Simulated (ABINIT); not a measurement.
# AlPd (P1) in ABINIT: reference runs

How does AlPd come out in PBE? The cell is run as given.

Program: ABINIT 10.8.3 (patched build). These are calculated values, not measurements. Logs are shortened: lines on timing, memory, paths and dates and some standing lists are left out, and cuts for length are marked. The log counts tension as positive stress, the text compression.

**1. The structure**

The typed cell holds 2 atoms: a = 3.051 Å, b = 3.051 Å, c = 3.051 Å, α = 90.00°, β = 90.00°, γ = 90.00°.

The cell comes from a database or a generator and needn't be the stable form of this composition.

**2. Single point, PBE**

run.abi reads:

```
# Pseudopotentials
pp_dirpath "./"
pseudos "Al.GGA_PBE-JTH.xml, Pd.GGA_PBE-JTH.xml"

# Structure
structure "poscar:POSCAR"
natom 2
chkprim 0
chksymtnons 0
tolsym 1.0e-6

# Plane-wave basis
ecut 22.0
pawecutdg 44.0
pawxcdev 0

# k points
kptopt 1
ngkpt 9 9 9
nshiftk 1
shiftk 0.0 0.0 0.0

# Exchange and correlation
ixc 11

# Bands and occupations
nband 15
occopt 3
tsmear 0.05 eV

# SCF cycle
nstep 100
tolvrs 1.0e-9

# Output
iomode 3
prtwf 0
prtden 0
prteig 0
prtebands 0
```

POSCAR reads:

```
AlPd
1.0
    3.0505254800      0.0000000000      0.0000000000
    0.0000000000      3.0505254800      0.0000000000
    0.0000000000      0.0000000000      3.0505254800
Al Pd
1 1
Direct
    0.0069149000      0.0111082400      0.0098713500  Al
    0.4930851000      0.4888917600      0.4901286500  Pd
```

Potentials or basis: JTH PAW PBE v2.0.

Run with:

```console
$ abinit run.abi > log 2>&1
```

run.abo:

```text
.Version 10.8.3 of ABINIT
 Symmetries : space group P1 (#  1); Bravais aP (primitive triclinic)
================================================================================
 Values of the parameters that define the memory need of the present run
     intxc =       0    ionmov =       0      iscf =      17    lmnmax =      18
     lnmax =       6     mgfft =      27  mpssoang =       3    mqgrid =    3001
     natom =       2  nloc_mem =       2    nspden =       1   nspinor =       1
    nsppol =       1      nsym =       1    n1xccc =       1    ntypat =       2
    occopt =       3   xclevel =       2
       mpw =         956          nfft =       19683          nkpt =         365
 PAW method is used; the additional fine FFT grid is defined by:
   mgfftf=        36    nfftf =     46656
================================================================================
================================================================================

--------------------------------------------------------------------------------
------------- Echo of variables that govern the present computation ------------
--------------------------------------------------------------------------------
 -outvars: echo values of preprocessed input variables --------
            acell      1.0000000000E+00  1.0000000000E+00  1.0000000000E+00 Bohr
              amu      2.69815390E+01  1.06420000E+02
          chkprim           0
      chksymtnons           0
             ecut      2.20000000E+01 Hartree
                       outvar_i_n : Printing only first  50 k-points.
              ixc          11
                       outvar_i_n : Printing only first  50 k-points.
         kptrlatt        9    0    0      0    9    0      0    0    9
          kptrlen      5.18819193E+01
            natom           2
            nband          15
            ngfft          27      27      27
          ngfftdg          36      36      36
             nkpt         365
            nstep         100
             nsym           1
           ntypat           2
                       prtocc : prtvol=0, do not print more k-points.
           occopt           3
        pawecutdg      4.40000000E+01 Hartree
         pawxcdev           0
           prtden           0
        prtebands           0
           prteig           0
            prtwf           0
            rprim      5.7646576973E+00  0.0000000000E+00  0.0000000000E+00
                       0.0000000000E+00  5.7646576973E+00  0.0000000000E+00
                       0.0000000000E+00  0.0000000000E+00  5.7646576973E+00
          spgroup           1
           tolsym      1.00000000E-06
           tolvrs      1.00000000E-09
           tsmear      1.83746611E-03 Hartree
            typat      1  2
           useylm           1
                       outvars : Printing only first  50 k-points.
           xangst      2.1094078642E-02  3.3885969158E-02  3.0112804697E-02
                       1.5041686614E+00  1.4913767708E+00  1.4951499353E+00
            xcart      3.9862031511E-02  6.4035201219E-02  5.6904953760E-02
                       2.8424668171E+00  2.8182936474E+00  2.8254238949E+00
             xred      6.9149000000E-03  1.1108240000E-02  9.8713500000E-03
                       4.9308510000E-01  4.8889176000E-01  4.9012865000E-01
            znucl       13.00000   46.00000

================================================================================

 chkinp: Checking input parameters for consistency.

================================================================================
== DATASET  1 ==================================================================

--- !DatasetInfo
iteration_state: {dtset: 1, }
dimensions: {natom: 2, nkpt: 365, mband: 15, nsppol: 1, nspinor: 1, nspden: 1, mpw: 956, }
cutoff_energies: {ecut:  22.0, pawecutdg:  44.0, }
electrons: {nelect:   2.10000000E+01, charge:   0.00000000E+00, occopt:   3.00000000E+00, tsmear:   1.83746611E-03, }
meta: {optdriver: 0, ionmov: 0, optcell: 0, iscf: 17, paral_kgb: 0, }
...

 Exchange-correlation functional for the present dataset will be:
  GGA: Perdew-Burke-Ernzerhof functional - ixc=11
  J.P.Perdew, K.Burke, M.Ernzerhof, PRL 77, 3865 (1996)

 Real(R)+Recip(G) space primitive vectors, cartesian coordinates (Bohr,Bohr^-1):
 R(1)=  5.7646577  0.0000000  0.0000000  G(1)=  0.1734708  0.0000000  0.0000000
 R(2)=  0.0000000  5.7646577  0.0000000  G(2)=  0.0000000  0.1734708  0.0000000
 R(3)=  0.0000000  0.0000000  5.7646577  G(3)=  0.0000000  0.0000000  0.1734708
 Unit cell volume ucvol=  1.9156694E+02 bohr^3
 Angles (23,13,12)=  9.00000000E+01  9.00000000E+01  9.00000000E+01 degrees

 Coarse grid specifications (used for wave-functions):

 getcut: wavevector=  0.0000  0.0000  0.0000  ngfft=  27  27  27
         ecut(hartree)=     22.000   => boxcut(ratio)=   2.13611

 Fine grid specifications (used for densities):

 getcut: wavevector=  0.0000  0.0000  0.0000  ngfft=  36  36  36
         ecut(hartree)=     44.000   => boxcut(ratio)=   2.09140

--- Pseudopotential description ------------------------------------------------
- pspini: atom type   1  psp file is ./Al.GGA_PBE-JTH.xml
 Pseudopotential format is: paw10
 basis_size (lnmax)=  4 (lmn_size=  8), orbitals=   0   0   1   1
 Spheres core radius: rc_sph= 1.90363307
 Shapefunction is SIN type: shapef(r)=[sin(pi*r/rshp)/(pi*r/rshp)]**2
 Radius for shape functions =  1.60786206
 Compensation charge density is not taken into account in XC energy/potential

- pspini: atom type   2  psp file is ./Pd.GGA_PBE-JTH.xml
 Pseudopotential format is: paw10
 basis_size (lnmax)=  6 (lmn_size= 18), orbitals=   0   0   1   1   2   2
 Spheres core radius: rc_sph= 2.51164926
 Shapefunction is SIN type: shapef(r)=[sin(pi*r/rshp)/(pi*r/rshp)]**2
 Radius for shape functions =  2.51164926
 Compensation charge density is not taken into account in XC energy/potential

   8.79567019E+02                                ecore*ucvol(ha*bohr**3)
--------------------------------------------------------------------------------

[... 7 lines left out ...]

     iter   Etot(hartree)      deltaE(h)  residm     nres2
 ETOT  1  -125.34037764153    -1.253E+02 7.822E+01 7.838E+01
 ETOT  2  -131.30497443153    -5.965E+00 1.288E-01 7.189E+01
 ETOT  3  -131.00132878322     3.036E-01 1.235E-01 1.373E+01
 ETOT  4  -131.02867885115    -2.735E-02 1.145E-01 1.213E+01
 ETOT  5  -131.01889492956     9.784E-03 1.080E-02 9.684E+00
 ETOT  6  -130.99373336070     2.516E-02 8.169E-03 3.669E+00
 ETOT  7  -130.98671392744     7.019E-03 2.319E-02 1.660E+00
 ETOT  8  -130.99006859542    -3.355E-03 6.908E-03 2.752E+00
 ETOT  9  -130.99079329534    -7.247E-04 1.309E-03 3.398E+00
 ETOT 10  -130.99171458374    -9.213E-04 1.357E-03 4.404E+00
 ETOT 11  -130.99226418991    -5.496E-04 1.534E-03 4.933E+00
 ETOT 12  -130.98533909051     6.925E-03 2.733E-03 8.085E-03
 ETOT 13  -130.98636197013    -1.023E-03 1.463E-03 7.891E-02
 ETOT 14  -130.98651511439    -1.531E-04 7.022E-04 1.396E-01
 ETOT 15  -130.98660882606    -9.371E-05 5.720E-04 1.943E-01
 ETOT 16  -130.98652391194     8.491E-05 5.443E-04 1.452E-01
 ETOT 17  -130.98645235766     7.155E-05 2.447E-04 1.373E-01
 ETOT 18  -130.98649171798    -3.936E-05 3.061E-04 1.515E-01
 ETOT 19  -130.98670461671    -2.129E-04 2.071E-04 2.671E-01
 ETOT 20  -130.98687571149    -1.711E-04 1.844E-04 3.778E-01
 ETOT 21  -130.98621130130     6.644E-04 4.744E-04 2.129E-02
 ETOT 22  -130.98624358176    -3.228E-05 6.846E-04 1.295E-03
 ETOT 23  -130.98624985297    -6.271E-06 1.553E-04 5.294E-04
 ETOT 24  -130.98624965342     1.996E-07 9.911E-05 1.392E-04
 ETOT 25  -130.98624942751     2.259E-07 1.339E-04 1.949E-06
 ETOT 26  -130.98624950259    -7.508E-08 8.074E-05 7.410E-06
 ETOT 27  -130.98624949631     6.278E-09 1.294E-04 2.152E-06
 ETOT 28  -130.98624949447     1.848E-09 6.210E-05 1.174E-07
 ETOT 29  -130.98624949482    -3.589E-10 1.230E-04 6.627E-09
 ETOT 30  -130.98624949487    -4.763E-11 5.777E-05 1.107E-08
 ETOT 31  -130.98624949488    -5.372E-12 1.125E-04 2.929E-09
 ETOT 32  -130.98624949487     2.274E-12 5.296E-05 1.911E-11

 At SCF step   32       nres2   =  1.91E-11 < tolvrs=  1.00E-09 =>converged.

 Cartesian components of stress tensor (hartree/bohr^3)
  sigma(1 1)= -1.62577730E-04  sigma(3 2)= -1.71870399E-05
  sigma(2 2)= -1.56350959E-04  sigma(3 1)= -1.09578810E-05
  sigma(3 3)= -1.58271446E-04  sigma(2 1)= -1.22284641E-05

--- !ResultsGS
iteration_state: {dtset: 1, }
comment   : Summary of ground state results
lattice_vectors:
- [  5.7646577,   0.0000000,   0.0000000, ]
- [  0.0000000,   5.7646577,   0.0000000, ]
- [  0.0000000,   0.0000000,   5.7646577, ]
lattice_lengths: [   5.76466,    5.76466,    5.76466, ]
lattice_angles: [ 90.000,  90.000,  90.000, ] # degrees, (23, 13, 12)
lattice_volume:   1.9156694E+02
convergence: {deltae:  2.274E-12, res2:  1.911E-11, residm:  5.296E-05, diffor: null, }
etotal    :  -1.30986249E+02
entropy   :   0.00000000E+00
fermie    :   4.43473840E-01
cartesian_stress_tensor: # hartree/bohr^3
- [ -1.62577730E-04,  -1.22284641E-05,  -1.09578810E-05, ]
- [ -1.22284641E-05,  -1.56350959E-04,  -1.71870399E-05, ]
- [ -1.09578810E-05,  -1.71870399E-05,  -1.58271446E-04, ]
pressure_GPa:   4.6799E+00
xred      :
- [  6.9149E-03,   1.1108E-02,   9.8713E-03, Al]
- [  4.9309E-01,   4.8889E-01,   4.9013E-01, Pd]
cartesian_forces: # hartree/bohr
- [ -3.90182078E-03,  -6.11889186E-03,  -5.47264037E-03, ]
- [  3.90182078E-03,   6.11889186E-03,   5.47264037E-03, ]
force_length_stats: {min:   9.08927035E-03, max:   9.08927035E-03, mean:   9.08927035E-03, }
...

 Integrated electronic density in atomic spheres:
 ------------------------------------------------
 Atom  Sphere_radius  Integrated_density
    1        1.90363          0.74317513
    2        2.51165         17.09178028

================================================================================

 ----iterations are completed or convergence reached----

 Mean square residual over all n,k,spin=   66.431E-09; max=  52.964E-06
 reduced coordinates (array xred) for    2 atoms
       0.006914900000      0.011108240000      0.009871350000
       0.493085100000      0.488891760000      0.490128650000
 rms dE/dt=  3.0252E-02; max dE/dt=  3.5177E-02; dE/dt below (all hartree)
    1       0.022117685972      0.035176725281      0.031366161204
    2      -0.022867636403     -0.035369908862     -0.031729635611

 cartesian coordinates (angstrom) at end:
    1      0.02109407864165     0.03388596915796     0.03011280469700
    2      1.50416866135835     1.49137677084204     1.49514993530300

 cartesian forces (hartree/bohr) at end:
    1     -0.00390182077903    -0.00611889186208    -0.00547264036544
    2      0.00390182077903     0.00611889186208     0.00547264036544
 frms,max,avg= 5.2476927E-03 6.1188919E-03   6.505E-05  1.676E-05  3.153E-05 h/b

 cartesian forces (eV/Angstrom) at end:
    1     -0.20063969151598    -0.31464607042576    -0.28141448233608
    2      0.20063969151598     0.31464607042576     0.28141448233608
 frms,max,avg= 2.6984721E-01 3.1464607E-01   3.345E-03  8.616E-04  1.621E-03 e/A
 length scales=  1.000000000000  1.000000000000  1.000000000000 bohr
              =  0.529177210544  0.529177210544  0.529177210544 angstroms
 Fermi (or HOMO) energy (hartree) =   0.44347   Average Vxc (hartree)=  -0.42531
 Eigenvalues (hartree) for nkpt= 365  k points:
 kpt#   1, nband= 15, wtk=  0.00137, kpt=  0.0000  0.0000  0.0000 (reduced coord)
  -2.68853   -1.42864   -1.42850   -1.42843    0.05517    0.25362    0.25369    0.34029
   0.34098    0.34103    0.61174    0.61175    0.61243    0.76063    0.76081
      occupation numbers for kpt#   1
   2.00000    2.00000    2.00000    2.00000    2.00000    2.00000    2.00000    2.00000
   2.00000    2.00000    0.00000    0.00000    0.00000    0.00000    0.00000
 prteigrs : prtvol=0 or 1, do not print more k-points.

--- !EnergyTerms
iteration_state     : {dtset: 1, }
comment             : Components of total free energy in Hartree
kinetic             :  1.39006188523799E+01
hartree             :  2.48205232903899E+01
xc                  : -5.38162810832639E+00
Ewald energy        : -8.94403180851260E+01
psp_core            :  4.59143418840710E+00
local_psp           : -7.04768485674379E+01
PAW spherical_terms : -8.99973640142746E+00
internal            : -1.30985954831141E+02
'-kT*entropy'       : -2.90690235373146E-04
total_energy        : -1.30986245521376E+02
total_energy_eV     : -3.56431731979307E+03
...

--- !EnergyTermsDC
iteration_state     : {dtset: 1, }
comment             : '"Double-counting" decomposition of free energy'
band_energy         : -1.01952770727885E+01
Ewald energy        : -8.94403180851260E+01
psp_core            :  4.59143418840710E+00
xc_dc               : -2.41227017274601E+01
PAW spherical_terms : -1.18190961076720E+01
internal            : -1.30985958804640E+02
'-kT*entropy'       : -2.90690235373146E-04
total_energy_dc     : -1.30986249494875E+02
total_energy_dc_eV  : -3.56431742791747E+03
...

--- !EnergyTermsWithPAWCore
iteration_state     : {dtset: 1, }
comment             : 'Components of total free energy, including PAW core contributions'
Total energy        : -5.28891096798390E+03
Total energy DC     : -5.28891097195739E+03
Total energy (eV)   : -1.43918599170415E+05
Total energy DC (eV): -1.43918599278539E+05
...

 Cartesian components of stress tensor (hartree/bohr^3)
  sigma(1 1)= -1.62577730E-04  sigma(3 2)= -1.71870399E-05
  sigma(2 2)= -1.56350959E-04  sigma(3 1)= -1.09578810E-05
  sigma(3 3)= -1.58271446E-04  sigma(2 1)= -1.22284641E-05

-Cartesian components of stress tensor (GPa)         [Pressure=  4.6799E+00 GPa]
- sigma(1 1)= -4.78320194E+00  sigma(3 2)= -5.05660171E-01
- sigma(2 2)= -4.60000401E+00  sigma(3 1)= -3.22391991E-01
- sigma(3 3)= -4.65650670E+00  sigma(2 1)= -3.59773835E-01

== END DATASET(S) ==============================================================
================================================================================

 -outvars: echo values of variables after computation  --------
            acell      1.0000000000E+00  1.0000000000E+00  1.0000000000E+00 Bohr
           etotal     -1.3098624949E+02
            fcart     -3.9018207790E-03 -6.1188918621E-03 -5.4726403654E-03
                       3.9018207790E-03  6.1188918621E-03  5.4726403654E-03
            rprim      5.7646576973E+00  0.0000000000E+00  0.0000000000E+00
                       0.0000000000E+00  5.7646576973E+00  0.0000000000E+00
                       0.0000000000E+00  0.0000000000E+00  5.7646576973E+00
           strten     -1.6257772959E-04 -1.5635095854E-04 -1.5827144588E-04
                      -1.7187039867E-05 -1.0957881039E-05 -1.2228464085E-05
           xangst      2.1094078642E-02  3.3885969158E-02  3.0112804697E-02
                       1.5041686614E+00  1.4913767708E+00  1.4951499353E+00
             xred      6.9149000000E-03  1.1108240000E-02  9.8713500000E-03
                       4.9308510000E-01  4.8889176000E-01  4.9012865000E-01
 Calculation completed.
```

Wall time 6.3 min (1 thread of Arm Neoverse V1, shared host); peak memory 0.27 GiB.

What came out:

```yaml
Free_energy: -3564.3174 eV
Pressure: 4.7 GPa
Largest_force: 0.467 eV/Å
Band_gap_on_the_k_mesh: none (metal or under the smearing width)
Valence_electrons_inside_the_program's_atomic_spheres: Al 0.74; Pd 17.09
```

Forces in eV/Å, atoms in the order of the input:
```
Al  -0.201 -0.315 -0.281
Pd   0.201  0.315  0.281
```

Levels at points of the mesh, in eV from the Fermi level:
| k point | band 8 | band 9 | band 10 | band 11 | band 12 | band 13 | band 14 | band 15 |
| --- | --- | --- | --- | --- | --- | --- | --- | --- |
| (0.00, 0.00, 0.00) | -2.81 | -2.79 | -2.79 | 4.58 | 4.58 | 4.60 | 8.63 | 8.64 |
